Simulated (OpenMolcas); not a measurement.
# Ag⁴⁺ among point charges: CASSCF and CASPT2 levels and susceptibility

How does a field of 4 point charges split the states of Ag⁴⁺, and what χT follows?

Method: state-averaged CASSCF and CASPT2, spin-orbit coupling by RASSI with atomic mean-field integrals. Code: OpenMolcas 26.06.

## 1. Starting point

| Quantity | Value |
| --- | --- |
| Species | Ag⁴⁺ (silver, Z = 47, 43 electrons) |
| Basis | ANO-RCC-VDZP [6s5p3d1f], 43 functions |
| Scalar Hamiltonian | DKH2, point nucleus |
| Inactive shells | 1s 2s 2p 3s 3p 3d 4s 4p |
| Active space | 7 electrons in 5 orbitals (4d) |
| Some configurations of this space | 4d⁷ |
| Orbitals | optimised for each spin and parity, averaged over all roots |

Outer shells as boxes (Hund's rule):

4d7
```
4d [↑↓][↑↓][↑ ][↑ ][↑ ]
```

The ion sits among 4 point charges of -0.8 e arranged as a tetrahedron (Td), 2.05 Å from the ion.

The work runs as a chain of OpenMolcas steps in one folder; each step below is one input file. Labels, J, g values, rates, χT and fits are worked out afterwards by a script from the matrices that RASSI stores.

## 2. One- and two-electron integrals

a.inp

```
&GATEWAY
Coord
1

Ag 0.0 0.0 0.0
Basis=ANO-RCC-VDZP
Group=NoSym
NoMove
AngMom=0.0 0.0 0.0
AMFI
XField
4 Angstrom 0
1.183568 1.183568 1.183568 -0.800000
1.183568 -1.183568 -1.183568 -0.800000
-1.183568 1.183568 -1.183568 -0.800000
-1.183568 -1.183568 1.183568 -0.800000
&SEWARD
```

Command:

```console
OMP_NUM_THREADS=1 MOLCAS_MEM=1689 MOLCAS_PROJECT=a pymolcas a.inp > a.log
```

The program printed:

```text
Basis set label: AG.ANO-RCC...6S5P3D1F.

      Electronic valence basis set:
      ------------------
      Associated Effective Charge  47.000000 au
      Associated Actual Charge     47.000000 au
      Nuclear Model: Point charge

      Shell  nPrim  nBasis  Cartesian Spherical Contaminant
         s      21       6        X
         p      18       5        X
         d      13       3                 X
         f       6       1                 X
                  Relativistic Douglas-Kroll-Hess integrals:
                    - DKH order of Hamiltonian: 2
                    - DKH order of Properties : 0
                  Atomic mean-field integrals
```

## 3. CASSCF: quartets, 10 roots

a.inp

```
&RASSCF
FileOrb=start.orb
Symmetry=1
Spin=4
nActEl=7 0 0
Inactive=18
Ras2=5
CIRoot=10 10 1
SDav=10
CIMx=300
Iter=120 100
PrWF=0.3
OrbListing=Nothing
MaxOrb=0
>>> COPY $Project.JobIph JOB001
```

start.orb holds the contracted functions of the basis, ordered by shell, or the orbitals of the step before.

The program printed (excerpt; [...] marks lines left out):

```text
[...]
      Number of active orbitals                  5
[...]
      Spin quantum number                      1.5
[...]
      Active orbitals                            5
[...]
      Number of CSFs                            10
      Number of root(s) required                10
[...]
      Convergence after  8 iterations
[...]
      Natural orbitals and occupation numbers for root  1
      sym 1:   1.000000   2.000000   1.000000   1.000000   2.000000
      Natural orbitals and occupation numbers for root  2
      sym 1:   1.072088   1.000000   1.927912   1.072088   1.927912
      Natural orbitals and occupation numbers for root  3
      sym 1:   1.877697   1.877697   1.000000   1.122303   1.122303
::    RASSCF root number  1 Total energy:  -5311.16804536
::    RASSCF root number  2 Total energy:  -5311.16399168
::    RASSCF root number  3 Total energy:  -5311.16399168
[...]
::    RASSCF root number  7 Total energy:  -5311.16078563
::    RASSCF root number  8 Total energy:  -5311.08988880
::    RASSCF root number  9 Total energy:  -5311.08988880
::    RASSCF root number 10 Total energy:  -5311.08988880
```

## 4. Reference wave functions, doublets, 40 roots

a.inp

```
&RASSCF
FileOrb=start.orb
Symmetry=1
Spin=2
nActEl=7 0 0
Inactive=18
Ras2=5
CIRoot=40 40 1
SDav=40
CIMx=300
Iter=120 100
PrWF=0.3
OrbListing=Nothing
MaxOrb=0
>>> COPY $Project.JobIph JOB002
```

Command:

```console
OMP_NUM_THREADS=1 MOLCAS_MEM=1689 MOLCAS_PROJECT=a pymolcas a.inp > a.log
```

The program printed (excerpt; [...] marks lines left out):

```text
[...]
      Number of active orbitals                  5
[...]
      Spin quantum number                      0.5
[...]
      Active orbitals                            5
[...]
      Number of CSFs                            40
      Number of root(s) required                40
[...]
      Convergence after  7 iterations
[...]
      Natural orbitals and occupation numbers for root  1
      sym 1:   1.573198   1.173150   1.680050   1.268422   1.305179
      Natural orbitals and occupation numbers for root  2
      sym 1:   1.680050   1.324684   1.573198   1.229412   1.192655
      Natural orbitals and occupation numbers for root  3
      sym 1:   1.507245   1.282491   1.613628   1.291988   1.304648
::    RASSCF root number  1 Total energy:  -5311.08554199
::    RASSCF root number  2 Total energy:  -5311.08554199
::    RASSCF root number  3 Total energy:  -5311.08534920
[...]
::    RASSCF root number 27 Total energy:  -5311.04925099
::    RASSCF root number 28 Total energy:  -5311.04925099
::    RASSCF root number 29 Total energy:  -5310.98795535
::    RASSCF root number 30 Total energy:  -5310.98735263
```

## 5. RASSI: spin-orbit coupling between the states

a.inp

```
&RASSI
NrOfJobIphs=2 10 40
1 2 3 4 5 6 7 8 9 10
1 2 3 4 5 6 7 8 9 10 11 12 13 14 15 16 17 18 19 20 21 22 23 24 25 26 27
28 29 30 31 32 33 34 35 36 37 38 39 40
IphNames
JOB001
JOB002
EJob
SpinOrbit
DIPRint=1.0
SOCoupling=1000.0
Subsets=2
Property=9
'ANGMOM' 1 'ANGMOM' 2 'ANGMOM' 3 'MLTPL  1' 1 'MLTPL  1' 2 'MLTPL  1' 3
'AMFI' 1 'AMFI' 2 'AMFI' 3
SOProperty=3
'ANGMOM' 1 'ANGMOM' 2 'ANGMOM' 3
```

The program printed:

```text
SPIN-FREE ENERGIES:
  (Shifted by EMIN (a.u.) =      -5311.1680453607)

 SF State       Relative EMIN(au)   Rel lowest level(eV)    D:o, cm**(-1)      L_eff

     1             0.0000000000        0.0000000000              0.0000         3.0
     2             0.0040536763        0.1103061518            889.6791         3.0
     3             0.0040536763        0.1103061518            889.6791         3.0
     4             0.0040536763        0.1103061518            889.6791         3.0
     5             0.0072597294        0.1975473006           1593.3264         3.0
     6             0.0072597294        0.1975473006           1593.3264         3.0
     7             0.0072597294        0.1975473006           1593.3264         3.0
     8             0.0781565624        2.1267484073          17153.3827         1.0
     9             0.0781565624        2.1267484073          17153.3827         1.0
    10             0.0781565624        2.1267484073          17153.3827         1.0
    11             0.0825033750        2.2450312025          18107.3978         4.0
    12             0.0825033750        2.2450312025          18107.3978         4.0
    13             0.0826961644        2.2502772694          18149.7102         4.0
    14             0.0826961644        2.2502772694          18149.7102         4.0
    15             0.0826961644        2.2502772694          18149.7102         4.0
    16             0.0827563228        2.2519142651          18162.9134         4.0
    17             0.0839980241        2.2857026764          18435.4354         4.0
    18             0.0839980241        2.2857026764          18435.4354         4.0
    19             0.0839980241        2.2857026764          18435.4354         4.0
    20             0.1054805063        2.8702707972          23150.2952         4.0
    21             0.1054805063        2.8702707972          23150.2952         4.0
    22             0.1054805063        2.8702707972          23150.2952         4.0
    23             0.1069404566        2.9099980707          23470.7173         4.9
    24             0.1069404566        2.9099980707          23470.7173         4.9
    25             0.1069404566        2.9099980707          23470.7173         4.9
    26             0.1088323959        2.9614803604          23885.9500         4.9
    27             0.1088323959        2.9614803604          23885.9500         4.9
    28             0.1089350213        2.9642729408          23908.4736         4.3
    29             0.1089350213        2.9642729408          23908.4736         4.3
    30             0.1089350213        2.9642729408          23908.4736         4.3
    31             0.1093693575        2.9760918299          24003.7994         4.0
    32             0.1093693575        2.9760918299          24003.7994         4.0
    33             0.1093693575        2.9760918299          24003.7994         4.0
    34             0.1177757793        3.2048422207          25848.7957         2.1
    35             0.1177757793        3.2048422207          25848.7957         2.1
    36             0.1177757793        3.2048422207          25848.7957         2.1
    37             0.1187943685        3.2325594441          26072.3502         2.2
    38             0.1187943685        3.2325594441          26072.3502         2.2
    39             0.1800900119        4.9004988734          39525.1890         3.0
    40             0.1806927354        4.9168998158          39657.4715         3.0
Eigenvalues of complex Hamiltonian:
   -----------------------------------
  (Shifted by EMIN (a.u.) =      -5311.1680453607)

 SO State       Relative EMIN(au)   Rel lowest level(eV)    D:o, cm**(-1)     J-value

     1            -0.0153317626        0.0000000000              0.0000         3.4
     2            -0.0153317626        0.0000000000              0.0000         3.7
     3            -0.0153317626        0.0000000000              0.0000         3.4
     4            -0.0153317626        0.0000000000              0.0000         3.8
     5            -0.0126806877        0.0721394218            581.8437         4.1
     6            -0.0126806877        0.0721394218            581.8437         3.0
     7            -0.0126806877        0.0721394218            581.8437         4.1
     8            -0.0126806877        0.0721394218            581.8437         3.0
     9            -0.0116541159        0.1000738649            807.1502         3.6
    10            -0.0116541159        0.1000738649            807.1502         3.6
    11             0.0037662144        0.5196824287           4191.5215         2.8
    12             0.0037662144        0.5196824287           4191.5215         2.8
    13             0.0038614962        0.5222751792           4212.4334         2.5
    14             0.0038614962        0.5222751792           4212.4334         3.0
    15             0.0038614962        0.5222751792           4212.4334         3.0
    16             0.0038614962        0.5222751792           4212.4334         2.5
    17             0.0041200230        0.5293100511           4269.1735         2.8
    18             0.0041200230        0.5293100511           4269.1735         2.8
    19             0.0137436808        0.7911831213           6381.3222         2.4
    20             0.0137436808        0.7911831213           6381.3222         2.4
    21             0.0137436808        0.7911831212           6381.3222         1.5
    22             0.0137436808        0.7911831212           6381.3222         1.5
    23             0.0157005445        0.8444320955           6810.8042         2.0
    24             0.0157005445        0.8444320955           6810.8042         2.0
    25             0.0212456914        0.9953232295           8027.8232         0.9
    26             0.0212456914        0.9953232295           8027.8232         1.5
    27             0.0212456914        0.9953232295           8027.8232         1.5
    28             0.0212456914        0.9953232295           8027.8232         0.9
    29             0.0685575383        2.2827441688          18411.5734         0.9
    30             0.0685575383        2.2827441688          18411.5734         1.1
    31             0.0685575383        2.2827441688          18411.5734         1.3
    32             0.0685575383        2.2827441688          18411.5734         1.3
    33             0.0707322558        2.3419212462          18888.8687         2.4
    34             0.0707322558        2.3419212462          18888.8687         1.6
    35             0.0707322558        2.3419212462          18888.8687         2.4
    36             0.0707322558        2.3419212462          18888.8687         1.5
    37             0.0709546968        2.3479741759          18937.6889         2.0
    38             0.0709546968        2.3479741759          18937.6889         2.0
    39             0.0720774999        2.3785272025          19184.1157         3.6
    40             0.0720774999        2.3785272025          19184.1157         3.6
    41             0.0727228698        2.3960886136          19325.7580         3.0
Weights of the five most important spin-orbit-free states for each spin-orbit state.

 SO State  Total energy (au)           Spin-free states, spin, and weights
 -------------------------------------------------------------------------------------------------------
    1        -0.015332       1 1.5  0.4522    3 1.5  0.1880    4 1.5  0.1767    2 1.5  0.0644    6 1.5  0.0309
    2        -0.015332       1 1.5  0.4522    2 1.5  0.2099    4 1.5  0.1532    3 1.5  0.0659    7 1.5  0.0308
    3        -0.015332       1 1.5  0.4522    3 1.5  0.2161    4 1.5  0.1390    2 1.5  0.0739    5 1.5  0.0303
    4        -0.015332       1 1.5  0.4522    2 1.5  0.2239    4 1.5  0.1031    3 1.5  0.1020    7 1.5  0.0310
    5        -0.012681       3 1.5  0.2817    5 1.5  0.1546    7 1.5  0.1493    4 1.5  0.1369    2 1.5  0.1234
    6        -0.012681       4 1.5  0.2345    2 1.5  0.2253    6 1.5  0.1763    7 1.5  0.1297    5 1.5  0.1169
    7        -0.012681       3 1.5  0.2794    7 1.5  0.1753    5 1.5  0.1411    2 1.5  0.1383    4 1.5  0.1244
    8        -0.012681       2 1.5  0.2357    4 1.5  0.2269    6 1.5  0.1621    5 1.5  0.1512    7 1.5  0.1095
    9        -0.011654       7 1.5  0.2484    6 1.5  0.2484    5 1.5  0.2484    2 1.5  0.0734    4 1.5  0.0734
   10        -0.011654       7 1.5  0.2484    5 1.5  0.2484    6 1.5  0.2484    2 1.5  0.0734    4 1.5  0.0734
   11         0.003766       4 1.5  0.2557    2 1.5  0.2557    3 1.5  0.2557    5 1.5  0.0747    6 1.5  0.0747
   12         0.003766       4 1.5  0.2557    2 1.5  0.2557    3 1.5  0.2557    5 1.5  0.0747    6 1.5  0.0747
```

Time for these steps: 8.9 s (1 thread of Arm Neoverse V2, shared host).

States without spin-orbit coupling:

```
state  degeneracy  E (cm-1)  free-ion L (%)
  4A2           1         0         F (100)
  4T2           3       890         F (100)
  4T1           3      1593         F (100)
  4T1           3     17153         P (100)
   2E           2     18107          G (97)
  2T1           3     18150          G (98)
  2A1           1     18163         G (100)
  2T2           3     18435         G (100)
  2T1           3     23150          H (62)
  2T2           3     23471          H (97)
   2E           2     23886          H (95)
  2T1           3     23908          H (72)
  2T1           3     24004          H (64)
  2T2           3     25849          D (97)
   2E           2     26072          D (96)
  2A2           1     39525         F (100)
  2T2           3     39657         F (100)
  2T1           3     39791         F (100)
   2E           2     62212         D (100)
  2T2           3     62278         D (100)
```

With spin-orbit coupling:

```json
{"E (cm-1)": "0.0", "Degeneracy": "4", "Label": "Γ8", "2S+1": "4", "g": ""}
{"E (cm-1)": "581.8", "Degeneracy": "4", "Label": "Γ8", "2S+1": "4", "g": ""}
{"E (cm-1)": "807.2", "Degeneracy": "2", "Label": "Γ6", "2S+1": "4", "g": "4.67 4.67 4.67"}
{"E (cm-1)": "4192", "Degeneracy": "2", "Label": "Γ6", "2S+1": "4", "g": "2.69 2.69 2.69"}
{"E (cm-1)": "4212", "Degeneracy": "4", "Label": "Γ8", "2S+1": "4", "g": ""}
{"E (cm-1)": "4269", "Degeneracy": "2", "Label": "Γ7", "2S+1": "4", "g": "3.94 3.94 3.94"}
{"E (cm-1)": "6381", "Degeneracy": "4", "Label": "Γ8", "2S+1": "4", "g": ""}
{"E (cm-1)": "6811", "Degeneracy": "2", "Label": "Γ7", "2S+1": "4", "g": "1.95 1.95 1.95"}
{"E (cm-1)": "8028", "Degeneracy": "4", "Label": "Γ8", "2S+1": "4", "g": ""}
{"E (cm-1)": "18412", "Degeneracy": "4", "Label": "Γ8", "2S+1": "4", "g": ""}
{"E (cm-1)": "18889", "Degeneracy": "4", "Label": "Γ8", "2S+1": "4", "g": ""}
{"E (cm-1)": "18938", "Degeneracy": "2", "Label": "Γ7", "2S+1": "4", "g": "2.64 2.64 2.64"}
{"E (cm-1)": "19184", "Degeneracy": "2", "Label": "Γ6", "2S+1": "2", "g": "3.93 3.93 3.93"}
{"E (cm-1)": "19326", "Degeneracy": "4", "Label": "Γ8", "2S+1": "2", "g": ""}
{"E (cm-1)": "19800", "Degeneracy": "4", "Label": "Γ8", "2S+1": "2", "g": ""}
{"E (cm-1)": "21300", "Degeneracy": "2", "Label": "Γ6", "2S+1": "4", "g": "2.41 2.41 2.41"}
{"E (cm-1)": "23119", "Degeneracy": "4", "Label": "Γ8", "2S+1": "2", "g": ""}
{"E (cm-1)": "23131", "Degeneracy": "2", "Label": "Γ6", "2S+1": "2", "g": "2.02 2.02 2.02"}
{"E (cm-1)": "23341", "Degeneracy": "2", "Label": "Γ7", "2S+1": "2", "g": "2.64 2.64 2.64"}
{"E (cm-1)": "25560", "Degeneracy": "4", "Label": "Γ8", "2S+1": "2", "g": ""}
{"E (cm-1)": "25734", "Degeneracy": "2", "Label": "Γ7", "2S+1": "2", "g": "3.95 3.95 3.95"}
{"E (cm-1)": "26038", "Degeneracy": "4", "Label": "Γ8", "2S+1": "2", "g": ""}
{"E (cm-1)": "26181", "Degeneracy": "2", "Label": "Γ6", "2S+1": "2", "g": "3.95 3.95 3.95"}
{"E (cm-1)": "26285", "Degeneracy": "4", "Label": "Γ8", "2S+1": "2", "g": ""}
```

Principal g values are given for doublets only; a zero marks a field direction without first-order Zeeman splitting.

Powder χT (cm³ K/mol): 4.14 at 2 K, 4.14 at 5 K, 4.16 at 10 K, 4.19 at 20 K, 4.29 at 50 K, 4.44 at 100 K, 4.59 at 150 K, 4.73 at 200 K, 4.86 at 250 K, 4.96 at 300 K.

A ligand-field fit to the states below 45000 cm-1 gives 10Dq = -862 cm-1, B = 1069 cm-1 and C = 4318 cm-1 (C/B = 4.04), with a deviation of 15 cm-1.

Orbitals of the lowest block (energies include the constant potential of the surroundings):

```
shell     space  energy (hartree)  mean occupation  ⟨r²⟩ (bohr²)
   1s  inactive         -943.2471            2.000       0.00127
   2s  inactive         -143.1525            2.000        0.0213
   2p  inactive         -128.3765            6.000        0.0169
   3s  inactive          -28.6585            2.000         0.154
   3p  inactive          -23.6672            6.000         0.155
   3d  inactive          -15.7700           10.000         0.142
   4s  inactive           -5.5139            2.000         0.943
   4p  inactive           -3.9458            6.000          1.10
   4d      RAS2                              7.000          1.75
```

(Continued in part 2 of 2.)
